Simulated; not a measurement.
# FH₇OSi₃: one molecule under many settings, part 2 of 2

Gaussian basis; the settings change from run to run. Earlier steps stand in the parts before.

### 9 r2SCAN50/cc-pVTZ-DK

This run has D3(BJ) with three-body dispersion, high accuracy, the search for lower states set to off.

in.yaml

```yaml
crystal:
  periodic: [false, false, false]
  atoms:
    - {symbol: F, position_ang: [-1.813173, -1.380895, -0.859270]}
    - {symbol: Si, position_ang: [-1.304676, -0.086598, -0.066625]}
    - {symbol: Si, position_ang: [-0.206363, 1.313935, -1.595433]}
    - {symbol: O, position_ang: [-0.304344, -0.562944, 1.119747]}
    - {symbol: Si, position_ang: [1.192923, -1.070905, 1.556502]}
    - {symbol: H, position_ang: [-2.498160, 0.519371, 0.569849]}
    - {symbol: H, position_ang: [0.315761, 2.511410, -0.882511]}
    - {symbol: H, position_ang: [-1.154327, 1.757352, -2.652078]}
    - {symbol: H, position_ang: [0.931864, 0.595933, -2.228889]}
    - {symbol: H, position_ang: [1.454749, -0.606302, 2.939391]}
    - {symbol: H, position_ang: [2.206503, -0.494024, 0.634116]}
    - {symbol: H, position_ang: [1.256142, -2.551630, 1.499201]}
basis:
  gaussian: {orbitals: cc-pVTZ-DK}
hamiltonian: {xc: {name: r2SCAN50}, dispersion: d3bjatm}
accuracy: high
scf: {lower_state_search: off}
output: {forces: true}
```

Command:

```
$ dft run in.yaml --threads 4 --pin off --events-out ev --progress --plain --max-ram 10444MiB
```

What it wrote:

```text
Functional definition: r2SCAN50
  name "r2SCAN50"
  cite "Bursch, Neugebauer, Ehlert & Grimme, J. Chem. Phys. 156, 134105 (2022) doi:10.1063/5.0086040"
  cite "Furness, Kaplan, Ning, Perdew & Sun, J. Phys. Chem. Lett. 11, 8208 (2020) doi:10.1021/acs.jpclett.0c02405"
  cite "Furness, Kaplan, Ning, Perdew & Sun, J. Phys. Chem. Lett. 11, 9248 (2020) doi:10.1021/acs.jpclett.0c03077"
  parent r2scan
  parameter a = 0.5
  parameter k0 = 0.174
  parameter k1 = 0.065
  parameter a1 = 4.9479
  exchange = (1 - a)*r2scan_x(k0 = k0, k1 = k1, a1 = a1) + a*exact_x
  correlation = r2scan_c
these checks for a lower state are left out or cut short: stability, starts, cluster_reference, orbital_swaps, neighbouring_geometries, increment
4614 factors; integrals over basis functions are off by at most 2.5e-8 eV
mean field evaluation 1: about -28560.5737 eV, gradient 4.9e1 eV
mean field evaluation 2: about -28559.2024 eV, gradient 5.7e1 eV
mean field evaluation 4: about -28564.2642 eV, gradient 2.5e0 eV
mean field evaluation 8: about -28564.5060 eV, gradient 2.7e-1 eV
mean field evaluation 16: about -28564.5062 eV, gradient 3.4e-5 eV
mean field -28564.50616770 eV, -1049.7262399452 hartree, gradient 2.8e-8 eV, S^2 0.000000; 0 other end points of the search recorded, 0 dependent functions left out
the calculation of the forces begins
reference -28564.50616838 eV, -1049.7262399704 hartree; 33, 33 occupied and 227, 227 virtual orbitals, 4614 factors
Total energy: -28564.61783435 eV, -1049.7303436189 hartree
Relativity: scalar
Atom 0 at    -1.813173    -1.380895    -0.859270 Å, force     0.161694     0.339862     0.228794 eV/Å
Atom 1 at    -1.304676    -0.086598    -0.066625 Å, force    -0.024984    -0.271811     0.125630 eV/Å
Atom 2 at    -0.206363     1.313935    -1.595433 Å, force     0.034332     0.053854    -0.062804 eV/Å
Atom 3 at    -0.304344    -0.562944     1.119747 Å, force     0.097754    -0.018586    -0.217855 eV/Å
Atom 4 at     1.192923    -1.070905     1.556502 Å, force    -0.168143     0.036137    -0.018319 eV/Å
Atom 5 at    -2.498160     0.519371     0.569849 Å, force     0.177091    -0.089535    -0.108364 eV/Å
Atom 6 at     0.315761     2.511410    -0.882511 Å, force    -0.066816    -0.151800    -0.085606 eV/Å
Atom 7 at    -1.154327     1.757352    -2.652078 Å, force     0.119208    -0.056955     0.134968 eV/Å
Atom 8 at     0.931864     0.595933    -2.228889 Å, force    -0.143707     0.085137     0.081515 eV/Å
Atom 9 at     1.454749    -0.606302     2.939391 Å, force    -0.034672    -0.063930    -0.197073 eV/Å
Atom 10 at     2.206503    -0.494024     0.634116 Å, force    -0.144416    -0.072184     0.115537 eV/Å
Atom 11 at     1.256142    -2.551630     1.499201 Å, force    -0.007341     0.209812     0.003577 eV/Å
Dipole moment:     0.174293     0.191790     0.080488 e Å
Checks for a lower state left out: stability, starts, cluster_reference, orbital_swaps, neighbouring_geometries, increment
```

Wall time 29 s (4 threads of Arm Neoverse V1, shared host); peak memory 1.9 GiB.

Largest force 0.440 eV/Å, dipole 1.30 D.

### 10 PBE0/aug-cc-pVTZ

Set apart from the defaults: high accuracy.

Changes to in.yaml since step 9:

```diff
@@ -16,6 +16,5 @@
 basis:
-  gaussian: {orbitals: cc-pVTZ-DK}
-hamiltonian: {xc: {name: r2SCAN50}, dispersion: d3bjatm}
+  gaussian: {orbitals: aug-cc-pVTZ}
+hamiltonian: {xc: {name: PBE0}}
 accuracy: high
-scf: {lower_state_search: off}
 output: {forces: true}
```

The command is unchanged.

What it wrote, cut to the lines that bear on the results:

```text
Functional definition: PBE0
  name "PBE0"
  cite "Adamo & Barone, J. Chem. Phys. 110, 6158 (1999) doi:10.1063/1.478522"
  cite "Perdew, Burke & Ernzerhof, Phys. Rev. Lett. 77, 3865 (1996) doi:10.1103/PhysRevLett.77.3865"
  parent pbe
[...]
6287 factors; integrals over basis functions are off by at most 3.4e-9 eV
[...]
mean field -28502.54053594 eV, -1047.4490449799 hartree, gradient 6.0e-8 eV, S^2 0.000000; 0 other end points of the search recorded, 0 dependent functions left out
[...]
reference -28502.54054520 eV, -1047.4490453203 hartree; 33, 33 occupied and 370, 370 virtual orbitals, 6287 factors
Total energy: -28502.54054520 eV, -1047.4490453203 hartree
Atom 0 at    -1.813173    -1.380895    -0.859270 Å, force    -0.114145    -0.282371    -0.166317 eV/Å
Atom 1 at    -1.304676    -0.086598    -0.066625 Å, force    -0.015862     0.312662     0.011362 eV/Å
Atom 2 at    -0.206363     1.313935    -1.595433 Å, force    -0.007770     0.016691    -0.019841 eV/Å
Atom 3 at    -0.304344    -0.562944     1.119747 Å, force    -0.073904    -0.012034     0.118164 eV/Å
Atom 4 at     1.192923    -1.070905     1.556502 Å, force     0.168391    -0.061802     0.063704 eV/Å
Atom 5 at    -2.498160     0.519371     0.569849 Å, force    -0.044968     0.016987     0.013941 eV/Å
Atom 6 at     0.315761     2.511410    -0.882511 Å, force     0.014297     0.036079     0.015830 eV/Å
Atom 7 at    -1.154327     1.757352    -2.652078 Å, force    -0.022220     0.015325    -0.031854 eV/Å
Atom 8 at     0.931864     0.595933    -2.228889 Å, force     0.032377    -0.018323    -0.021502 eV/Å
Atom 9 at     1.454749    -0.606302     2.939391 Å, force     0.015024     0.011794     0.042828 eV/Å
Atom 10 at     2.206503    -0.494024     0.634116 Å, force     0.039724     0.013766    -0.025973 eV/Å
Atom 11 at     1.256142    -2.551630     1.499201 Å, force     0.009056    -0.048774    -0.000342 eV/Å
Dipole moment:     0.171977     0.189842     0.080339 e Å
```

Wall time 83 s (4 threads of Arm Neoverse V1, shared host); peak memory 6.2 GiB.

Largest force 0.347 eV/Å, dipole 1.29 D.

### 11 The runs in one table

| level | charge | multiplicity | geometry | functions | energy (eV) | time |
| --- | --- | --- | --- | --- | --- | --- |
| wB97/ANO-RCC-VTZP | 0 | 1 | shaken | 260 | -28567.813 | 24 s |
| BHLYP/ANO-RCC-VTZP | 1 | 2 | relaxed | 260 | -28559.898 | 19 s |
| PBE-QIDH/def2-mTZVPP | 0 | 1 | shaken, point charge | 164 | -28485.643 | 28 s |
| B3LYP5/6-31G | 0 | 1 | relaxed | 71 | -28502.786 | 2.2 s |
| HF/aug-pcseg-2 | 1 | 2 | relaxed | 403 | -28438.068 | 6 s |
| CAM-B3LYP/def2-mTZVP | 0 | 1 | shaken | 130 | -28515.721 | 2.7 s |
| r2SCAN0/6-31G* | 0 | 1 | relaxed | 101 | -28507.527 | 1.8 s |
| r2SCAN50/cc-pVTZ-DK | 0 | 1 | relaxed | 260 | -28564.618 | 29 s |
| PBE0/aug-cc-pVTZ | 0 | 1 | relaxed | 403 | -28502.541 | 83 s |

### 12 Results

What follows sums up all 2 parts.

```
                                         quantity                   value
                                             runs                       9
                                         quickest   r2SCAN0/6-31G*, 1.8 s
                                          slowest  PBE0/aug-cc-pVTZ, 83 s
spread of total energies, same state and geometry                 62.1 eV
                  dipole, same state and geometry          1.27 to 1.99 D
```

What this shows: PBE0/aug-cc-pVTZ took 46 times as long as r2SCAN0/6-31G*. The jobs differ in tasks and options as well as level. Total energies at one charge and spin differ by 62 eV between levels, so only differences within one level mean anything. Some of these runs are scalar-relativistic and others not, which shifts the totals of all-electron atoms past neon by several eV an atom and more; core potentials, where a basis has them, take the core out of the total altogether. At the PBE0-D4/def2-TZVP geometry and in the same state, the sound runs without point charges leave forces up to 3.74 eV/Å (B3LYP5/6-31G), against 15.2 eV/Å where the atoms were moved. At that geometry and state the dipole changes by 57 % between the lowest and highest value.
